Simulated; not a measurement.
**ZrC: stress in a strained cell**

ZrC is deformed so: zz strain of +2 %. What stress and forces result, by LAPW, PAW and all-electron datasets made for the crystal?

Computed with an electronic-structure code (DFT PBE, scalar-relativistic, unless a step's input says otherwise).

**1. The structure to begin with**

The structure is cubic, space group Fm-3m (No. 225). Conventional cell: a = 4.700 Å, b = 4.700 Å, c = 4.700 Å, α = 90.00°, β = 90.00°, γ = 90.00°. Around Zr (site symmetry m-3m) lie 6 C at 2.35 Å. C (site symmetry m-3m) is surrounded by 6 Zr at 2.35 Å.

Coordinates:

```cif
data_structure
_symmetry_space_group_name_H-M 'Fm-3m'
_symmetry_Int_Tables_number 225
_cell_length_a 4.7004
_cell_length_b 4.7004
_cell_length_c 4.7004
_cell_angle_alpha 90.000
_cell_angle_beta 90.000
_cell_angle_gamma 90.000
_cell_volume 103.85
loop_
_atom_site_label
_atom_site_type_symbol
_atom_site_symmetry_multiplicity
_atom_site_Wyckoff_symbol
_atom_site_fract_x
_atom_site_fract_y
_atom_site_fract_z
_atom_site_occupancy
Zr1 Zr 4 b 0.50000 0.00000 0.00000 1
C1 C 4 a 0.00000 0.00000 0.00000 1
```

The file gives the conventional cell by its symmetry; the runs use the cell typed in the input.

Atoms are numbered in the order of the input: Zr1, C2.

**2. After the deformation**

Space group Fm-3m before, I4/mmm after.

**3. Full-potential LAPW**

input.yaml

```yaml
crystal:
  lattice:
    - [0.0, 2.35021, 2.3972142]
    - [2.35021, 0.0, 2.3972142]
    - [2.35021, 2.35021, 0.0]
  atoms:
    - { symbol: Zr, position: [0.5, 0.5, 0.5] }
    - { symbol: C, position: [0.0, 0.0, 0.0] }
kpoints:
  mp_grid: { grid: [15, 15, 15] }
  band_path:
    path:
      - [0.0, 0.0, 0.0]
      - [0.0, 0.5, 0.5]
      - [0.25, 0.75, 0.5]
      - [0.0, 0.5, 0.0]
      - [0.0, 0.0, 0.0]
      - [0.5, 0.5, 0.0]
      - [0.3701460977, 0.6298539023, 0.0]
      - [-0.3701460977, 0.3701460977, 0.0]
      - [0.0, 0.0, 0.0]
    npoints: 5
scf:
  occupations: { method: fermi_dirac, width: 0.05 }
hamiltonian:
  xc: pbe
  pseudopotentials: { kind: all_electron, lapw: { basis_error: 0.00025 } }
output:
  forces: true
  stress: true
  eigenvalues: true
```

Started as:

```sh
> dft run input.yaml --threads 1 --pin off --max-ram 3072MiB --backend cpu --events-out ev --progress --plain --runs-dir out
```

The log of the run (excerpt; [...] marks lines left out):

```text
LAPW: plane waves up to 8.851 Å⁻¹, error target 2.5e-4 eV per atom; small_component_spin mean_spin; C in spheres of 1.053 Å, 6 of its electrons in bands, Dirac shells []; Zr in spheres of 1.297 Å, 30 of its electrons in bands, Dirac shells []
[...]
Pseudopotentials: kind: all_electron
Pseudopotential: Zr, LAPW, valence charge 30, Koelling and Harmon's equation, gaussian nucleus
Pseudopotential: C, LAPW, valence charge 6, Koelling and Harmon's equation, gaussian nucleus
Functional definition: PBE
[...]
Crystal: 2 atoms, lattice volume = 26.482 Å³
Basis set: ecut = 298.5005163255743 eV, 331 PW (Γ), exchange–correlation at level 2
Bands: 22, of which v1, the nominal top of the filled ones, is band 18 counted from 1 (17 counted from 0)
Symmetry: 16 space group operations
Space group: I4/mmm (ITA 139), of the structure as read, at distance tolerance 3.0e-5 Å
k-points: 288 of 3375
[...]
SCF iter   1: F=—  HF=-98967.561167 eV  |F-HF|=—  |Δ(HF+E_count)|=         —  Δρ=1.21e-1  dr2=5.64e0  ethr=1.57e-2  ⟨swp⟩=2.0  Hψ=41450  notcnv=0
[...]
the basis was enlarged: its passes take 387.4 KiB over the memory plan, 1 of 1 planned eigensolver slots
[...]
SCF iter  10: F=-98965.684305 eV  HF=-98965.684305 eV  |F-HF|=0.00e0  |Δ(HF+E_count)|=   4.05e-8  Δρ=3.16e-6  dr2=2.57e-9  ethr=5.05e-10  ⟨swp⟩=2.0  Hψ=19615  notcnv=0
[...]
NSCF: frozen V_eff on 41 k-points
SCF converged after 10 iterations
Free energy (F): -98965.684305 eV
[...]
E sigma→0 (E₀):  -98965.683040 eV
Entropy (-TS):   -0.002530 eV (-1.265 meV/atom)
Fermi energy:    16.147975 eV
[...]
--- Forces (eV/Å), atoms counted from 1 ---
  atom   1  Zr     0.00000000     0.00000000     0.00000000
  atom   2  C     -0.00000000     0.00000000    -0.00000000
[...]
--- Stress (GPa, compression-positive) ---
       -0.805844       0.000000       0.000000
        0.000000      -0.805844       0.000000
        0.000000       0.000000      -7.155439
  P = ⅓ Tr σ = -2.9224 GPa (-29.224 kbar)
--- Band table (eV; the first three rows and the last of 288) ---
  k-point 0: bands = ["-381.8934", "-294.7807", "-294.7714", "-294.7714", "-248.4945", "-151.9429", "-151.9429", "-151.9360", "-151.9327", "-151.9236", "-32.0187", "-9.7571", "-9.7384", "-9.7384", "4.9165", "17.0222", "17.1152", "17.1152", "17.1158", "17.3070", "17.3070", "18.7762"]
[...]
```

Wall time 30 s (1 thread of Intel Xeon 6975P-C (Granite Rapids), shared host); peak memory 0.78 GiB.

Result: pressure -2.92 GPa; no gap.

**4. PAW with frozen cores**

input.yaml

```yaml
crystal:
  lattice:
    - [0.0, 2.35021, 2.3972142]
    - [2.35021, 0.0, 2.3972142]
    - [2.35021, 2.35021, 0.0]
  atoms:
    - { symbol: Zr, position: [0.5, 0.5, 0.5] }
    - { symbol: C, position: [0.0, 0.0, 0.0] }
kpoints:
  mp_grid: { grid: [15, 15, 15] }
scf:
  occupations: { method: fermi_dirac, width: 0.05 }
hamiltonian:
  xc: pbe
  pseudopotentials: { kind: paw }
output:
  forces: true
  stress: true
  eigenvalues: true
  efg: { contact_densities: true }
```

Started as:

```sh
> dft run input.yaml --threads 1 --pin off --max-ram 3072MiB --backend cpu --events-out ev --progress --plain --runs-dir out
```

The log of the run (excerpt; [...] marks lines left out):

```text
Zr: output.efg is read without spin–orbit coupling, which moves field gradients at and beside such atoms by some per cent and up to a factor of two; PAW files take it under magnetization.noncollinear and magnetization.spin_orbit
[...]
Pseudopotentials: kind: paw
Pseudopotential: Zr, paw, valence charge 12, recommended cutoff 420 eV (normal)
Pseudopotential: C, paw, valence charge 4, recommended cutoff 420 eV (normal)
Functional definition: PBE
[...]
Crystal: 2 atoms, lattice volume = 26.482 Å³
Basis set: ecut = 420 eV, 533 PW (Γ), exchange–correlation on 48×48×48 points (8 copies of the dense FFT grid, shifted against one another)
Bands: 12, of which v1, the nominal top of the filled ones, is band 8 counted from 1 (7 counted from 0)
Symmetry: 16 space group operations
Space group: I4/mmm (ITA 139), of the structure as read, at distance tolerance 3.0e-5 Å
k-points: 288 of 3375
[...]
Fermi energy:    14.528188 eV
[...]
--- Forces (eV/Å), atoms counted from 1 ---
  atom   1  Zr     0.00000000     0.00000000     0.00000000
  atom   2  C     -0.00000000     0.00000000    -0.00000000
[...]
--- Stress (GPa, compression-positive) ---
       -0.868078       0.000000       0.000000
        0.000000      -0.868078       0.000000
        0.000000       0.000000      -7.216045
  P = ⅓ Tr σ = -2.9841 GPa (-29.841 kbar)
--- PAW observables at the nuclei: V_zz in 10²¹ V/m², potentials from the cell's mean, atoms counted from 1 ---
  atom   1  Zr V_zz =    +2.964768   η = 0.0000   by run symmetry: allowed
            electrostatic potential = -5929.396646 V   contact ρ = 490519.503502 e/Å³
  atom   2  C  V_zz =    +0.237325   η = 0.0000   by run symmetry: allowed
            electrostatic potential = -423.185229 V   contact ρ = 869.760059 e/Å³
--- Band table (eV; the first three rows and the last of 288) ---
  k-point 0: bands = ["-33.6395", "-11.3772", "-11.3583", "-11.3583", "3.2960", "15.4022", "15.4951", "15.4951", "15.4964", "15.6876", "15.6876", "17.1571"]
[...]
```

Run time: 3.7 s. Hardware: 1 thread of Intel Xeon 6975P-C (Granite Rapids), shared host; peak memory 0.46 GiB.

This run gives: pressure -2.98 GPa; no gap; Vzz Zr1 2.96 (η = 0.00), C2 0.24 (η = 0.00) (10²¹ V/m²).

**5. All-electron PAW on datasets made for the crystal**

Edit input.yaml of step 4 so:

```diff
@@ -14,3 +14,3 @@
   xc: pbe
-  pseudopotentials: { kind: paw }
+  pseudopotentials: { kind: all_electron, datasets: crystal }
 output:
```

Started as:

```sh
> dft run input.yaml --threads 1 --pin off --max-ram 3072MiB --backend cpu --events-out ev --progress --plain --runs-dir out
```

The log of the run (excerpt; [...] marks lines left out):

```text
[...]
Zr: output.efg is read without spin–orbit coupling, which moves field gradients at and beside such atoms by some per cent and up to a factor of two; PAW files take it under magnetization.noncollinear and magnetization.spin_orbit
[...]
Pseudopotentials: kind: all_electron
Pseudopotential: Zr, paw, valence charge 12, recommended cutoff 280 eV (normal), Koelling and Harmon's equation, gaussian nucleus
Pseudopotential: C, paw, valence charge 4, recommended cutoff 280 eV (normal), Koelling and Harmon's equation, gaussian nucleus
Functional definition: PBE
[...]
Crystal: 2 atoms, lattice volume = 26.482 Å³
Basis set: ecut = 280 eV, 283 PW (Γ), exchange–correlation on 40×40×40 points (8 copies of the dense FFT grid, shifted against one another)
Bands: 12, of which v1, the nominal top of the filled ones, is band 8 counted from 1 (7 counted from 0)
Symmetry: 16 space group operations
[...]
--- Forces (eV/Å), atoms counted from 1 ---
  atom   1  Zr     0.00000000    -0.00000000     0.00000000
  atom   2  C     -0.00000000     0.00000000     0.00000000
[...]
--- Stress (GPa, compression-positive) ---
       -0.804542       0.000000       0.000000
        0.000000      -0.804542       0.000000
        0.000000       0.000000      -7.154073
  P = ⅓ Tr σ = -2.9211 GPa (-29.211 kbar)
--- PAW observables at the nuclei: V_zz in 10²¹ V/m², potentials from the cell's mean, atoms counted from 1 ---
  atom   1  Zr V_zz =    +2.963816   η = 0.0000   by run symmetry: allowed
            electrostatic potential = -5929.370340 V   contact ρ = 490586.340301 e/Å³
  atom   2  C  V_zz =    +0.236718   η = 0.0000   by run symmetry: allowed
            electrostatic potential = -423.228724 V   contact ρ = 869.907728 e/Å³
--- Band table (eV; the first three rows and the last of 288) ---
  k-point 0: bands = ["-32.0187", "-9.7571", "-9.7384", "-9.7384", "4.9165", "17.0222", "17.1152", "17.1152", "17.1158", "17.3070"]
[...]
```

Wall time 12 s (1 thread of Intel Xeon 6975P-C (Granite Rapids), shared host); peak memory 0.64 GiB.

Read from it: pressure -2.92 GPa; no gap; Vzz Zr1 2.96 (η = 0.00), C2 0.24 (η = 0.00) (10²¹ V/m²).

**6. Side by side**

Stress (GPa, compression positive):

| method | xx | yy | zz | yz | xz | xy |
| --- | --- | --- | --- | --- | --- | --- |
| LAPW | -0.81 | -0.81 | -7.16 | 0.00 | 0.00 | 0.00 |
| PAW | -0.87 | -0.87 | -7.22 | 0.00 | 0.00 | 0.00 |
| crystal datasets | -0.80 | -0.80 | -7.15 | 0.00 | 0.00 | 0.00 |

```
          method  pressure (GPa)  Vzz Zr1 (10²¹ V/m²)  Vzz C2 (10²¹ V/m²)  SCF cycles, all passes
            LAPW           -2.92                    –                   –                      10
             PAW           -2.98                 2.96                0.24                       6
crystal datasets           -2.92                 2.96                0.24                       8
```

**7. What came out**

| quantity | value |
| --- | --- |
| pressure | LAPW -2.92, PAW -2.98, crystal datasets -2.92 GPa |
| largest shear or deviatoric stress (LAPW) | 4.23 GPa |

What this shows: The largest part of the stress beyond the pressure is 4.23 GPa in size, in the zz component; the atoms are carried along and not relaxed. No run of the undeformed cell stands beside it, so the pressure holds what the given cell had before the change. PAW: stress within 0.06 GPa of LAPW. Crystal datasets: stress within 0.01 GPa of LAPW.
